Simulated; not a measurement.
# Cs: elastic constants

This session takes Cs and sets out to relax the cell, tighten the relaxation for response calculations and compute the elastic constants.

Computed with an electronic-structure code (DFT PBE, scalar-relativistic, plane waves, PAW, unless a step's input says otherwise).

**1. The system as given**

It takes space group Im-3m (No. 229, cubic). Conventional cell: a = 6.067 Å, b = 6.067 Å, c = 6.067 Å, α = 90.00°, β = 90.00°, γ = 90.00°.

Coordinates:

```
Cs
1.0
    -3.03350    3.03350    3.03350
     3.03350   -3.03350    3.03350
     3.03350    3.03350   -3.03350
Cs
1
Direct
  0.00000 0.00000 0.00000
```

The structure comes from the Crystallography Open Database.

**2. A first look at the start**

input.yaml

```yaml
crystal:
  lattice:
    - [-3.0335, 3.0335, 3.0335]
    - [3.0335, -3.0335, 3.0335]
    - [3.0335, 3.0335, -3.0335]
  atoms:
    - { symbol: Cs, position: [0.0, 0.0, 0.0] }
basis:
  ecutwfc: 420
kpoints:
  mp_grid: { grid: [4, 4, 4] }
hamiltonian:
  xc: pbe
scf:
  occupations: { method: gaussian, width: 0.1 }
output:
  forces: true
  stress: true
  eigenvalues: true
```

On the command line:

```console
> dft run input.yaml --threads 1 --pin off --max-ram 2560MiB --backend cpu --events-out ev --progress --plain --runs-dir out
```

Standard output, cut to the lines that bear on the results:

```text
Warning: RAYON_NUM_THREADS=1 ignored (pool sized by the plan → 1); use --threads N
[...]
Pseudopotentials: kind: paw
Pseudopotential: Cs, paw, valence charge 9, recommended cutoff 420 eV (normal), Cs.paw
Functional definition: PBE
[...]
Crystal: 1 atoms, lattice volume = 111.659 Å³
Basis set: ecut = 420 eV, 2171 PW (Γ), exchange–correlation on 72×72×72 points (8 copies of the dense FFT grid, shifted against one another)
Bands: 9, of which v1, the nominal top of the filled ones, is band 5 counted from 1 (4 counted from 0)
Symmetry: 48 space group operations
Space group: Im-3m (ITA 229), of the structure as read, at distance tolerance 4.8e-5 Å
k-points: 8 of 64
[...]
SCF iter   1: F=—  HF=-5670.719584 eV  |F-HF|=—  |Δ(HF+E_count)|=         —  Δρ=2.78e-4  dr2=9.72e-5  ethr=1.77e-3  ⟨swp⟩=5.9  Hψ=576  notcnv=0
[...]
SCF iter   6: F=-5670.719796 eV  HF=-5670.719796 eV  |F-HF|=5.37e-11  |Δ(HF+E_count)|=   1.15e-8  Δρ=1.76e-7  dr2=2.66e-11  ethr=2.57e-10  ⟨swp⟩=4.2  Hψ=314  notcnv=0
[...]
SCF converged after 6 iterations
Free energy (F): -5670.719796 eV
[...]
E sigma→0 (E₀):  -5670.706759 eV
Entropy (-TS):   -0.026073 eV (-26.073 meV/atom)
Fermi energy:    2.373407 eV
[...]
--- Forces (eV/Å), atoms counted from 1 ---
  atom   1  Cs     0.00000000    -0.00000000     0.00000000
[...]
--- Stress (GPa, compression-positive) ---
        0.116470      -0.000000       0.000000
       -0.000000       0.116470       0.000000
        0.000000       0.000000       0.116470
  P = ⅓ Tr σ = 0.1165 GPa (1.165 kbar)
--- Band table (eV; the first three rows and the last of 8) ---
  k-point 0: bands = ["-21.4753", "-8.2163", "-8.2163", "-8.2163", "0.6508", "4.8684", "4.8684", "4.8684", "5.7488"]
[...]
```

Wall time 0.85 s (1 thread of Arm Neoverse V1, shared host); peak memory 0.29 GiB.

From the probe: pressure 0.1 GPa, largest force 0.00 eV/Å, gap on this mesh none (metal). By this gap the next run takes a mesh of 10×10×10.

**3. The relaxation**

input.yaml, as its differences from that of step 2:

```diff
@@ -10,3 +10,3 @@
 kpoints:
-  mp_grid: { grid: [4, 4, 4] }
+  mp_grid: { grid: [10, 10, 10] }
 hamiltonian:
@@ -19 +19,10 @@
   eigenvalues: true
+  write_density: true
+  write_potential: true
+  elf: true
+  volumetric_format: npy
+relax:
+  adjacent_minimum: "off"
+  f_tol: 0.005
+  max_steps: 80
+  cell: { stress_tol: 0.05 }
```

On the command line:

```console
> dft run input.yaml --threads 1 --pin off --max-ram 2560MiB --backend cpu --events-out ev --progress --plain --runs-dir out
```

Standard output:

```text
Warning: RAYON_NUM_THREADS=1 ignored (pool sized by the plan → 1); use --threads N
Engine: dft, aarch64-unknown-linux-gnu
[... 3 set-up lines as earlier in the session ...]
  parameter kappa = 0.804
  parameter beta = 0.06672455060314922
  exchange = pbe_x(kappa = kappa, mu = beta*pi^2/3)
  correlation = pbe_c(beta = beta)
Crystal: 1 atoms, lattice volume = 111.659 Å³
Basis set: ecut = 420 eV, 2171 PW (Γ), exchange–correlation on 72×72×72 points (8 copies of the dense FFT grid, shifted against one another)
Bands: 9, of which v1, the nominal top of the filled ones, is band 5 counted from 1 (4 counted from 0)
[... 2 set-up lines as earlier in the session ...]
k-points: 47 of 1000
Non-local potential: Cs, projectors of the file, l = 0: 3, l = 1: 2, l = 2: 2, l = 3: 2
PAW form: soft (Blöchl's): semilocal exchange-correlation on the pseudo side does not see the compensation charge
PAW one-centre angular grid: Cs, 194 points (default); XC on 64 Gauss nodes
Initial density: superposition of atomic densities (neutral atoms: chi_scale 0, normalization atom), corrected by the library's trained network
Initial wavefunctions: pseudopotential atomic-orbital guess
Functional: x = pbe(κ = 0.804, μ = 0.2195149727645171), c = pbe(β = 0.06672455060314922)
SCF iter   1: F=—  HF=-5670.762868 eV  |F-HF|=—  |Δ(HF+E_count)|=         —  Δρ=2.21e-4  dr2=3.98e-5  ethr=1.77e-3  ⟨swp⟩=6.0  Hψ=3481  notcnv=0
preconditioner: auto → Kerker (q_TF=auto, 1.793 Å⁻¹)  [metal: Δε(μ)=0.049 eV  Ē_g=2.726 eV  σ=0.100 eV  W_gap=0.27  n_scr=12 (ndim 8)  ℏωp=3.5 eV  f_vac=0.000  D(μ)=1.88/eV (n_scr^D=12)]
SCF iter   2: F=—  HF=-5670.763150 eV  |F-HF|=—  |Δ(HF+E_count)|=   2.82e-4  Δρ=1.37e-4  dr2=3.31e-5  ethr=4.42e-7  ⟨swp⟩=3.5  Hψ=1192  notcnv=0
SCF iter   3: F=—  HF=-5670.763168 eV  |F-HF|=—  |Δ(HF+E_count)|=   1.87e-5  Δρ=4.21e-5  dr2=4.03e-6  ethr=3.68e-7  ⟨swp⟩=2.6  Hψ=632  notcnv=0
SCF iter   4: F=—  HF=-5670.763169 eV  |F-HF|=—  |Δ(HF+E_count)|=   1.50e-7  Δρ=1.38e-5  dr2=7.21e-7  ethr=4.48e-8  ⟨swp⟩=1.0  Hψ=413  notcnv=0
iter 5 did not close the SCF: its close was put off for the readings that it lacked (scf_convergence_deferred on its scf_iter line)
SCF iter   5: F=-5670.763169 eV  HF=-5670.763169 eV  |F-HF|=3.69e-8  |Δ(HF+E_count)|=   2.32e-7  Δρ=6.84e-6  dr2=9.02e-8  ethr=8.01e-9  ⟨swp⟩=2.4  Hψ=601  notcnv=0
SCF iter   6: F=-5670.763169 eV  HF=-5670.763169 eV  |F-HF|=1.14e-9  |Δ(HF+E_count)|=   5.31e-8  Δρ=1.40e-6  dr2=9.59e-10  ethr=1.00e-9  ⟨swp⟩=6.2  Hψ=2334  notcnv=0
SCF 1 converged in 6 iterations: F = -5670.763169 eV  dr2 = 9.59e-10
relax step   1: F+E_penalty+E_count = -5670.76316883 eV  Δ(F+E_penalty+E_count) = +0.000e0 eV  max|allowed force component| = 0.000e0 eV/Å  Δτ_max = 0.0000 Å  P = +0.099 GPa  Ω = 111.659 Å³  (6 SCF iters, dr2 threshold 1.00e-7 eV, accepted)
Crystal: 1 atoms, lattice volume = 112.042 Å³
Initial density: handed on by an earlier stage of this run
Initial wavefunctions: those handed on with the density
iter 1 solved again at ethr=8.38e-9 eV; its pass at ethr=3.10e-3 eV (dr2=7.54e-7 eV) is discarded
SCF iter   1: F=—  HF=-5670.763397 eV  |F-HF|=—  |Δ(HF+E_count)|=         —  Δρ=9.85e-6  dr2=2.58e-7  ethr=8.38e-9  ⟨swp⟩=3.0  Hψ=4125  notcnv=0
preconditioner: auto → Kerker (q_TF=auto, 1.792 Å⁻¹)  [metal: Δε(μ)=0.051 eV  Ē_g=2.725 eV  σ=0.100 eV  W_gap=0.28  n_scr=12 (ndim 8)  ℏωp=3.5 eV  f_vac=0.000  D(μ)=1.88/eV (n_scr^D=12)]
SCF iter   2: F=—  HF=-5670.763397 eV  |F-HF|=—  |Δ(HF+E_count)|=   2.64e-7  Δρ=5.91e-6  dr2=1.17e-7  ethr=2.86e-9  ⟨swp⟩=1.0  Hψ=423  notcnv=0
SCF iter   3: F=-5670.763397 eV  HF=-5670.763397 eV  |F-HF|=3.41e-9  |Δ(HF+E_count)|=   4.37e-9  Δρ=1.97e-6  dr2=6.82e-9  ethr=2.73e-10  ⟨swp⟩=6.2  Hψ=2516  notcnv=0
SCF 2 converged in 3 iterations: F = -5670.763397 eV  dr2 = 6.82e-9
relax step   2: F+E_penalty+E_count = -5670.76339670 eV  Δ(F+E_penalty+E_count) = -2.279e-4 eV  max|allowed force component| = 0.000e0 eV/Å  Δτ_max = 0.0000 Å  P = +0.092 GPa  Ω = 112.042 Å³  energy of the carried Pulay correction = -2.632e-7 eV  (3 SCF iters, dr2 threshold 2.46e-8 eV, accepted)
Crystal: 1 atoms, lattice volume = 116.808 Å³
Basis set: ecut = 420 eV, 2243 PW (Γ), exchange–correlation on 72×72×72 points (8 copies of the dense FFT grid, shifted against one another)
iter 1 solved again at ethr=2.82e-7 eV; its pass at ethr=3.10e-3 eV (dr2=2.54e-5 eV) is discarded
SCF iter   1: F=—  HF=-5670.764764 eV  |F-HF|=—  |Δ(HF+E_count)|=         —  Δρ=1.09e-4  dr2=3.26e-5  ethr=2.82e-7  ⟨swp⟩=3.0  Hψ=4411  notcnv=0
preconditioner: auto → Kerker (q_TF=auto, 1.780 Å⁻¹)  [metal: Δε(μ)=0.052 eV  Ē_g=2.682 eV  σ=0.100 eV  W_gap=0.29  n_scr=12 (ndim 8)  ℏωp=3.4 eV  f_vac=0.000  D(μ)=1.85/eV (n_scr^D=12)]
SCF iter   2: F=—  HF=-5670.764777 eV  |F-HF|=—  |Δ(HF+E_count)|=   1.26e-5  Δρ=6.59e-5  dr2=1.48e-5  ethr=2.82e-7  ⟨swp⟩=1.0  Hψ=423  notcnv=0
SCF iter   3: F=—  HF=-5670.764778 eV  |F-HF|=—  |Δ(HF+E_count)|=   8.75e-7  Δρ=1.99e-5  dr2=8.64e-7  ethr=1.65e-7  ⟨swp⟩=2.6  Hψ=623  notcnv=0
SCF iter   4: F=—  HF=-5670.764778 eV  |F-HF|=—  |Δ(HF+E_count)|=   4.25e-7  Δρ=4.21e-6  dr2=3.28e-8  ethr=9.60e-9  ⟨swp⟩=2.1  Hψ=634  notcnv=0
SCF iter   5: F=-5670.764778 eV  HF=-5670.764778 eV  |F-HF|=3.20e-9  |Δ(HF+E_count)|=   4.12e-8  Δρ=1.06e-6  dr2=2.30e-9  ethr=2.33e-10  ⟨swp⟩=8.1  Hψ=2400  notcnv=0
SCF 3 converged in 5 iterations: F = -5670.764778 eV  dr2 = 2.30e-9
relax step   3: F+E_penalty+E_count = -5670.76477839 eV  Δ(F+E_penalty+E_count) = -1.382e-3 eV  max|allowed force component| = 0.000e0 eV/Å  Δτ_max = 0.0000 Å  P = +0.004 GPa  Ω = 116.808 Å³  energy of the carried Pulay correction = -3.462e-6 eV  (5 SCF iters, dr2 threshold 2.09e-8 eV, accepted)
Initial wavefunctions: pseudopotential atomic-orbital guess (no wavefunctions were taken with the density)
iter 1 solved again at ethr=3.49e-8 eV; its pass at ethr=3.10e-3 eV (dr2=3.14e-6 eV) is discarded
SCF iter   1: F=—  HF=-5670.764782 eV  |F-HF|=—  |Δ(HF+E_count)|=         —  Δρ=2.14e-6  dr2=2.31e-9  ethr=3.49e-8  ⟨swp⟩=3.6  Hψ=5030  notcnv=0
preconditioner: auto → Kerker (q_TF=auto, 1.780 Å⁻¹)  [metal: Δε(μ)=0.052 eV  Ē_g=2.683 eV  σ=0.100 eV  W_gap=0.29  n_scr=12 (ndim 8)  ℏωp=3.4 eV  f_vac=0.000  D(μ)=1.85/eV (n_scr^D=12)]
SCF iter   2: F=—  HF=-5670.764782 eV  |F-HF|=—  |Δ(HF+E_count)|=   1.60e-7  Δρ=1.22e-6  dr2=1.21e-9  ethr=2.56e-11  ⟨swp⟩=2.2  Hψ=644  notcnv=0
SCF iter   3: F=—  HF=-5670.764782 eV  |F-HF|=—  |Δ(HF+E_count)|=   2.71e-8  Δρ=3.57e-7  dr2=8.91e-11  ethr=1.35e-11  ⟨swp⟩=2.2  Hψ=612  notcnv=0
SCF iter   4: F=—  HF=-5670.764782 eV  |F-HF|=—  |Δ(HF+E_count)|=   2.71e-9  Δρ=8.13e-8  dr2=1.82e-11  ethr=1.00e-12  ⟨swp⟩=2.0  Hψ=637  notcnv=0
SCF iter   5: F=-5670.764782 eV  HF=-5670.764782 eV  |F-HF|=1.82e-12  |Δ(HF+E_count)|=  2.55e-11  Δρ=3.95e-8  dr2=2.31e-12  ethr=1.00e-12  ⟨swp⟩=5.4  Hψ=1505  notcnv=0
SCF 4 converged in 5 iterations: F = -5670.764782 eV  dr2 = 2.31e-12
relax step   4: F+E_penalty+E_count = -5670.76478223 eV  Δ(F+E_penalty+E_count) = -3.838e-6 eV  max|allowed force component| = 0.000e0 eV/Å  Δτ_max = 0.0000 Å  P = +0.004 GPa  Ω = 116.808 Å³  stress off target by 4.26e-3 GPa  SCF on the basis re-selected at this cell (its energy is not comparable with the rows above)  (5 SCF iters)
basis re-selected at this cell: Δ(F+E_penalty+E_count) = -3.838e-6 eV, ΔP = +0.000 GPa vs the last step (what re-selecting the basis moved, of the pressure what is left beyond the Pulay correction that the steps carried, after the strain that the cell walked since its last selection, with what the two solves' SCF thresholds leave and, on support functions, any second-order correction that the steps lacked; it is no measure of the basis error at this ecutwfc). This SCF's stress stands 4.26e-3 GPa from its target on what of the cell is left free (relax.cell.stress_tol is 5.00e-2 GPa) and its largest allowed force component is 0.00e0 eV/Å (relax.f_tol is 5.00e-3 eV/Å): within both
SCF converged after 5 iterations
Free energy (F): -5670.764782 eV
Harris-Foulkes:  -5670.764782 eV  (|F-HF|=1.82e-12)
Internal energy: -5670.755548 eV  (E = F + TS)
E sigma→0 (E₀):  -5670.760165 eV
Entropy (-TS):   -0.009234 eV (-9.234 meV/atom)
Fermi energy:    2.168508 eV
--- Per-component energies (eV) ---
  E_band       = -92.813306
  E_kinetic    = 140.715304
  E_local      = -396.535599  (includes V_loc(G=0)·N_el)
  E_nonlocal   = 30.214390
  E_hartree    = 139.058591
  E_xc         = -172.850148
  E_vxc        = -124.505641  (∫ρ·V_xc dr)
  E_paw        = -5066.757428  (= ΣΔE_a)
  E_vpaw       = -20.818935  (= ΣTr[D̂ρ^β])
  E_aug_tail   = -0.000001  (compensation charges beyond the density's cutoff)
  E_ewald      = -344.600657
  E_smearing   = -0.009234  (= −TS)
  E_closure    = 0.000000  (closes the sum)
  Σ components = -5670.764782   (vs F -5670.764782, Δ=0.00e0)
--- Forces (eV/Å), atoms counted from 1 ---
  atom   1  Cs    -0.00000000     0.00000000    -0.00000000
  max |Σ_I F_I| component: 6.16e-32 eV/Å
--- Stress (GPa, compression-positive) ---
        0.004256       0.000000      -0.000000
       -0.000000       0.004256      -0.000000
        0.000000      -0.000000       0.004256
  P = ⅓ Tr σ = 0.0043 GPa (0.043 kbar)
--- Band table (eV; the first three rows and the last of 47) ---
  k-point 0: bands = ["-21.7001", "-8.4476", "-8.4476", "-8.4476", "0.5004", "4.6445", "4.6445", "4.6445", "5.4917"]
  k-point 1: bands = ["-21.6995", "-8.4604", "-8.4517", "-8.4476", "0.6092", "4.5260", "4.5347", "4.7519", "5.3210"]
  k-point 2: bands = ["-21.6980", "-8.4936", "-8.4627", "-8.4476", "0.9203", "4.1315", "4.2734", "5.0694", "5.2840"]
  k-point 46: bands = ["-21.6890", "-8.5405", "-8.5405", "-8.5405", "2.8240", "2.8240", "5.1169", "5.1169", "5.1169"]
--- Relaxed structure (3 steps of the walk, 3 accepted, 1 SCFs on fresh bases) ---
  F+E_penalty+E_count = -5670.76478223 eV   max|allowed force component| = 0.000e0 eV/Å   (the final SCF, on the basis selected at the relaxed cell)
  cell:  # Å, volume = 116.8078 Å³
    - [-3.0794321675849554, 3.0794321675849554, 3.0794321675849554]
    - [3.0794321675849554, -3.0794321675849554, 3.0794321675849554]
    - [3.0794321675849554, 3.0794321675849554, -3.0794321675849554]
  atoms:
    - { symbol: Cs, position: [0.0, 0.0, 0.0] }
```

It took 13 s on 1 thread of Arm Neoverse V1, shared host; peak memory 0.38 GiB.

Step by step:

```csv
step,energy from step 1 (eV/cell),largest force component (eV/Å),pressure (GPa),volume (Å³)
1,0.0000,0.0000,0.10,111.66
2,-0.0002,0.0000,0.09,112.04
3,-0.0016,0.0000,0.00,116.81
4,-0.0016,0.0000,0.00,116.81
```

Step 1 is the start. Step 4 repeats the geometry before it on a plane-wave basis chosen anew for that cell, so its energy need not be comparable with the rows above.

Lengths and angles in the start's conventional setting:

|  | before | after | change |
| --- | --- | --- | --- |
| a (Å) | 6.067 | 6.159 | +1.5 % |
| b (Å) | 6.067 | 6.159 | +1.5 % |
| c (Å) | 6.067 | 6.159 | +1.5 % |
| volume (Å³/atom) | 111.66 | 116.81 | +4.6 % |
| shortest distance (Å) | 5.254 | 5.334 | +1.5 % |
| space group (0.01 Å) | Im-3m | Im-3m | same |

Forces and stress were held to the start's 48 operations: a distortion of lower symmetry was not tested.

Axes a, b and c in the maps are those of this run's conventional cell (a, b, c = 6.159, 6.159, 6.159 Å).

Density in a lattice plane of the grid's cell (edges 6.16 and 6.16 Å, at 0.000 of the third edge), which holds Cs.

Ten even steps from ' ' (-0.06 e/Å³) to '@' (1.11 e/Å³):
```
==**@@@@++::..                      ..::++@@@@**
@@@@@@**--....                      ....--**@@@@
####++--::..                          ..::--++##
----::....                              ....::--
......                                      ....
                                                
                                                
                                                
                                                
                                                
                                                
                                                
                                                
                                                
......                                      ....
----::....                              ....::--
####++--::..                          ..::--++##
@@@@@@**--....                      ....--**@@@@
==**@@@@++::..                      ..::++@@@@**
  ::%%@@**::..                      ..::**@@%%::
```
Columns run along the first of these edges and rows up along the second, over one cell in 24 and 20 even steps from the bottom left corner. Atoms in the plane (fractional): Cs at (0.00, 0.00).

ELF in the same plane.

Ten even steps from '0' (0.04) to '9' (0.89):
```
027998410012321001489972
789996200013331000269998
999974100023432000147999
887631000124442100013678
443100001234443210000134
000000012344444321000000
000000123444444432100000
000112334433333443321100
222333444433333444433322
333344444333333344444333
222333444433333444433322
000112334433333443321100
000000123444444432100000
000000012344444321000000
443100001234443210000134
887631000124442100013678
999974100023432000147999
789996200013331000269998
027998410012321001489972
005998410012321001489950
```
Columns run along the first of these edges and rows up along the second, over one cell in 24 and 20 even steps from the bottom left corner. Atoms in the plane (fractional): Cs at (0.00, 0.00).

Both are smooth fields of the valence electrons: close to the nuclei they are not physical.

(Continued in part 2 of 2.)
